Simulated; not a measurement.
# C2H6ClFHfOSe: single points with varied inputs, part 2 of 2

Gaussian basis; the settings change from run to run.

## Step 7: B97/ANO-RCC-VTZP

Set apart from the defaults: atoms shaken by 0.08 Å.

The input, in.yaml:

```yaml
crystal:
  periodic: [false, false, false]
  atoms:
    - {symbol: C, position_ang: [1.609707, -0.445045, 1.816395]}
    - {symbol: O, position_ang: [1.168849, 0.118990, 0.596855]}
    - {symbol: Hf, position_ang: [0.657860, 0.942055, -1.071205]}
    - {symbol: F, position_ang: [0.984274, -0.207162, -2.306075]}
    - {symbol: Cl, position_ang: [1.735607, 3.011059, -1.479196]}
    - {symbol: Se, position_ang: [-1.751528, 1.424226, -0.860373]}
    - {symbol: C, position_ang: [-2.380218, -0.658951, -0.774010]}
    - {symbol: H, position_ang: [1.738469, -1.437738, 1.778143]}
    - {symbol: H, position_ang: [2.486656, 0.156372, 2.046872]}
    - {symbol: H, position_ang: [0.736841, -0.211530, 2.565410]}
    - {symbol: H, position_ang: [-1.675412, -1.188999, -1.592824]}
    - {symbol: H, position_ang: [-3.385548, -0.761337, -0.935253]}
    - {symbol: H, position_ang: [-2.060983, -1.027587, 0.209042]}
basis:
  gaussian: {orbitals: ANO-RCC-VTZP}
hamiltonian: {xc: {name: B97}}
output: {forces: true}
```

Started as:

```bash
$ dft run in.yaml --threads 2 --pin off --events-out ev --progress --plain --max-ram 22528MiB --backend cuda --devices 0, --max-vram 18GiB
```

Standard output, shortened:

```text
Functional definition: B97
  name "B97"
  cite "Becke, J. Chem. Phys. 107, 8554 (1997) doi:10.1063/1.475007"
[...]
      + integral(e_c_pw_opposite_spin*poly(b97_u_opposite, cos0, cos1, cos2))
3201 factors; their error is unknown
[...]
mean field -495981.03528259 eV, -18226.9668586147 hartree, gradient 4.0e-5 eV, S^2 0.000000; 0 other end points of the search recorded, 0 dependent functions left out
[...]
reference -495981.03534171 eV, -18226.9668607873 hartree; 79, 79 occupied and 306, 306 virtual orbitals, 3201 factors
Total energy: -495981.03534171 eV, -18226.9668607873 hartree
Relativity: scalar
Atom 0 at     1.609707    -0.445045     1.816395 Å, force    -2.742857     5.277742     0.840430 eV/Å
Atom 1 at     1.168849     0.118990     0.596855 Å, force    -0.183418    -0.189921    -1.305575 eV/Å
Atom 2 at     0.657860     0.942055    -1.071205 Å, force     0.221228     4.475287     6.381370 eV/Å
Atom 3 at     0.984274    -0.207162    -2.306075 Å, force     1.267032    -4.966806    -5.381306 eV/Å
Atom 4 at     1.735607     3.011059    -1.479196 Å, force    -0.005600    -0.104956    -0.021809 eV/Å
Atom 5 at    -1.751528     1.424226    -0.860373 Å, force    -2.165436    -1.338826     0.041101 eV/Å
Atom 6 at    -2.380218    -0.658951    -0.774010 Å, force     5.486872     0.150200    -0.967319 eV/Å
Atom 7 at     1.738469    -1.437738     1.778143 Å, force     0.776013    -3.689214    -0.354851 eV/Å
Atom 8 at     2.486656     0.156372     2.046872 Å, force     0.271767    -0.520202     0.729055 eV/Å
Atom 9 at     0.736841    -0.211530     2.565410 Å, force     1.768729    -0.492904    -0.809579 eV/Å
Atom 10 at    -1.675412    -1.188999    -1.592824 Å, force    -2.037842     1.076592     1.736040 eV/Å
Atom 11 at    -3.385548    -0.761337    -0.935253 Å, force    -2.415372     0.078489    -0.650224 eV/Å
Atom 12 at    -2.060983    -1.027587     0.209042 Å, force    -0.241117     0.244520    -0.237334 eV/Å
Dipole moment:    -0.035201    -0.692918     0.335715 e Å
```

It took 18 s on 1 × H100 (card shared with other runs) with 2 threads of AMD EPYC 7R13, shared host; peak host memory 1.9 GiB.

Largest force 7.797 eV/Å, dipole 3.70 D.

## Step 8: BLYP/def2-mTZVPP

This run has high accuracy.

The input, in.yaml:

```yaml
crystal:
  periodic: [false, false, false]
  atoms:
    - {symbol: C, position_ang: [1.586907, -0.362164, 1.807025]}
    - {symbol: O, position_ang: [1.239248, 0.182329, 0.572598]}
    - {symbol: Hf, position_ang: [0.679211, 0.965624, -1.048377]}
    - {symbol: F, position_ang: [0.981737, -0.316743, -2.424226]}
    - {symbol: Cl, position_ang: [1.746079, 3.026137, -1.430801]}
    - {symbol: Se, position_ang: [-1.855564, 1.350010, -0.905778]}
    - {symbol: C, position_ang: [-2.280112, -0.573183, -0.764706]}
    - {symbol: H, position_ang: [1.811416, -1.427048, 1.699825]}
    - {symbol: H, position_ang: [2.469354, 0.145082, 2.206384]}
    - {symbol: H, position_ang: [0.762944, -0.243216, 2.516335]}
    - {symbol: H, position_ang: [-1.738886, -1.150767, -1.512098]}
    - {symbol: H, position_ang: [-3.347965, -0.663709, -0.952944]}
    - {symbol: H, position_ang: [-2.054368, -0.932362, 0.236754]}
basis:
  gaussian: {orbitals: def2-mTZVPP}
hamiltonian: {xc: {name: BLYP}}
accuracy: high
```

Started as:

```bash
$ dft run in.yaml --threads 2 --pin off --events-out ev --progress --plain --max-ram 22528MiB --backend cpu
```

Standard output:

```text
Functional definition: BLYP
  name "BLYP"
  cite "Becke, Phys. Rev. A 38, 3098 (1988) doi:10.1103/PhysRevA.38.3098"
  cite "Lee, Yang & Parr, Phys. Rev. B 37, 785 (1988) doi:10.1103/PhysRevB.37.785"
  parameter beta = 0.0042
  parameter a = 0.04918
  parameter b = 0.132
  parameter c = 0.2533
  parameter d = 0.349
  exchange = b88_x(beta = beta)
  correlation = lyp_c(a = a, b = b, c = c, d = d)
4402 factors; integrals over basis functions are off by at most 2.2e-7 eV
mean field evaluation 1: about -86105.1733 eV, gradient 9.9e1 eV
mean field evaluation 2: about -85924.3805 eV, gradient 2.9e2 eV
mean field evaluation 4: about -86121.6863 eV, gradient 3.0e1 eV
mean field evaluation 8: about -86123.6181 eV, gradient 8.0e-1 eV
mean field evaluation 16: about -86123.6206 eV, gradient 1.6e-3 eV
mean field -86123.62060471 eV, -3164.9846805365 hartree, gradient 3.1e-8 eV, S^2 0.000000; 0 other end points of the search recorded, 0 dependent functions left out
reference -86123.62067571 eV, -3164.9846831456 hartree; 49, 49 occupied and 166, 166 virtual orbitals, 4402 factors
Total energy: -86123.62067571 eV, -3164.9846831456 hartree
```

Wall time 22 s (2 threads of AMD EPYC 7R13, shared host); peak memory 1.3 GiB.

## Step 9: wPBEh/def2-SVP

Set apart from the defaults: a point charge of -1.00 e beside it, high accuracy.

in.yaml, as its differences from that of step 8:

```diff
@@ -17,4 +17,4 @@
 basis:
-  gaussian: {orbitals: def2-mTZVPP}
-hamiltonian: {xc: {name: BLYP}}
+  gaussian: {orbitals: def2-SVP, point_charges: [{charge: -1.00, position_ang: [7.051, -0.910, -0.692]}]}
+hamiltonian: {xc: {name: wPBEh}}
 accuracy: high
```

Launched as before.

Standard output, shortened:

```text
Functional definition: wPBEh
  name "wPBEh"
  cite "Heyd, Scuseria & Ernzerhof, J. Chem. Phys. 118, 8207 (2003) doi:10.1063/1.1564060"
  cite "Krukau, Vydrov, Izmaylov & Scuseria, J. Chem. Phys. 125, 224106 (2006) doi:10.1063/1.2404663"
  cite "Heyd & Scuseria, J. Chem. Phys. 120, 7274 (2004) doi:10.1063/1.1668634"
  cite "Ernzerhof & Perdew, J. Chem. Phys. 109, 3313 (1998) doi:10.1063/1.476928"
  cite "Perdew, Burke & Ernzerhof, Phys. Rev. Lett. 77, 3865 (1996) doi:10.1103/PhysRevLett.77.3865"
  parent pbe
[...]
3765 factors; integrals over basis functions are off by at most 2.5e-8 eV
146 factors; integrals over basis functions are off by at most 1.9e-9 eV
[...]
mean field -86086.26573164 eV, -3163.6119142710 hartree, gradient 8.1e-8 eV, S^2 0.000000; 0 other end points of the search recorded, 0 dependent functions left out
reference -86086.26573816 eV, -3163.6119145108 hartree; 49, 49 occupied and 119, 119 virtual orbitals, 3765 factors
Total energy: -86086.26573816 eV, -3163.6119145108 hartree
```

Run time: 20 s. Hardware: 2 threads of AMD EPYC 7R13, shared host; peak memory 1.2 GiB.

## Step 10: PBEsol/def2-mTZVPP

This run has D4 dispersion.

in.yaml, as its differences from that of step 9:

```diff
@@ -17,4 +17,4 @@
 basis:
-  gaussian: {orbitals: def2-SVP, point_charges: [{charge: -1.00, position_ang: [7.051, -0.910, -0.692]}]}
-hamiltonian: {xc: {name: wPBEh}}
-accuracy: high
+  gaussian: {orbitals: def2-mTZVPP}
+hamiltonian: {xc: {name: PBEsol}, dispersion: d4}
+output: {forces: true}
```

Launched as before.

Standard output, shortened:

```text
Functional definition: PBEsol
  name "PBEsol"
  cite "Perdew et al., Phys. Rev. Lett. 100, 136406 (2008) doi:10.1103/PhysRevLett.100.136406"
  cite "Perdew, Burke & Ernzerhof, Phys. Rev. Lett. 77, 3865 (1996) doi:10.1103/PhysRevLett.77.3865"
  parent pbesol
[...]
1979 factors; their error is unknown
[...]
mean field -86013.56691776 eV, -3160.9402821380 hartree, gradient 3.7e-5 eV, S^2 0.000000; 0 other end points of the search recorded, 0 dependent functions left out
[...]
reference -86013.56696590 eV, -3160.9402839070 hartree; 49, 49 occupied and 166, 166 virtual orbitals, 1979 factors
Total energy: -86013.69158538 eV, -3160.9448635885 hartree
Atom 0 at     1.586907    -0.362164     1.807025 Å, force    -0.064752     0.079736    -0.173889 eV/Å
Atom 1 at     1.239248     0.182329     0.572598 Å, force     0.066590    -0.088559     0.095230 eV/Å
[...]
Atom 3 at     0.981737    -0.316743    -2.424226 Å, force     0.022663    -0.179138    -0.145801 eV/Å
Atom 4 at     1.746079     3.026137    -1.430801 Å, force     0.040467     0.103360    -0.010597 eV/Å
Atom 5 at    -1.855564     1.350010    -0.905778 Å, force     0.043583     0.195933    -0.011288 eV/Å
Atom 6 at    -2.280112    -0.573183    -0.764706 Å, force     0.083610     0.194300    -0.002551 eV/Å
Atom 7 at     1.811416    -1.427048     1.699825 Å, force     0.081845    -0.371000    -0.024163 eV/Å
Atom 8 at     2.469354     0.145082     2.206384 Å, force     0.304918     0.169630     0.147306 eV/Å
Atom 9 at     0.762944    -0.243216     2.516335 Å, force    -0.277823     0.038151     0.255966 eV/Å
Atom 10 at    -1.738886    -1.150767    -1.512098 Å, force     0.175540    -0.214978    -0.261573 eV/Å
Atom 11 at    -3.347965    -0.663709    -0.952944 Å, force    -0.367507    -0.045928    -0.065262 eV/Å
Atom 12 at    -2.054368    -0.932362     0.236754 Å, force     0.067050    -0.134348     0.338869 eV/Å
Dipole moment:     0.031139    -0.558250     0.577478 e Å
```

Wall time 6 s (2 threads of AMD EPYC 7R13, shared host).

Largest force 0.381 eV/Å, dipole 3.86 D.

## Step 11: The runs in one table

```
               level  charge  multiplicity               geometry  functions  energy (eV)   time
 CAM-B3LYP/def2-SVPD       0             3                relaxed        237   -86102.092   76 s
      MP2/def2-mTZVP       0             1                relaxed        193   -86034.867  6.5 s
   revPBE/def2-TZVPD      -1             2                relaxed        354   -86117.963   11 s
PBE0-DH/ANO-RCC-VTZP       1             2                relaxed        385  -495931.890   53 s
      MP2/def2-mTZVP       1             2                relaxed        193   -86033.386   38 s
    B97/ANO-RCC-VTZP       0             1                 shaken        385  -495981.035   18 s
    BLYP/def2-mTZVPP       0             1                relaxed        215   -86123.621   22 s
      wPBEh/def2-SVP       0             1  relaxed, point charge        168   -86086.266   20 s
  PBEsol/def2-mTZVPP       0             1                relaxed        215   -86013.692    6 s
```

## Step 12: Results

The summary covers parts 1 to 2.

| quantity | value |
| --- | --- |
| runs | 9 |
| quickest | PBEsol/def2-mTZVPP, 6 s |
| slowest | CAM-B3LYP/def2-SVPD, 76 s |
| spread of total energies, same state and geometry | 109.9 eV |

In words: CAM-B3LYP/def2-SVPD took 13 times as long as PBEsol/def2-mTZVPP. The jobs differ in tasks and options as well as level. The totals spread over 110 eV; they can't be compared across methods or bases. At the PBE0-D4/def2-TZVP geometry and in the same state, runs without warnings or point charges leave forces up to 0.38 eV/Å (PBEsol/def2-mTZVPP), against 7.8 eV/Å where the atoms were moved.
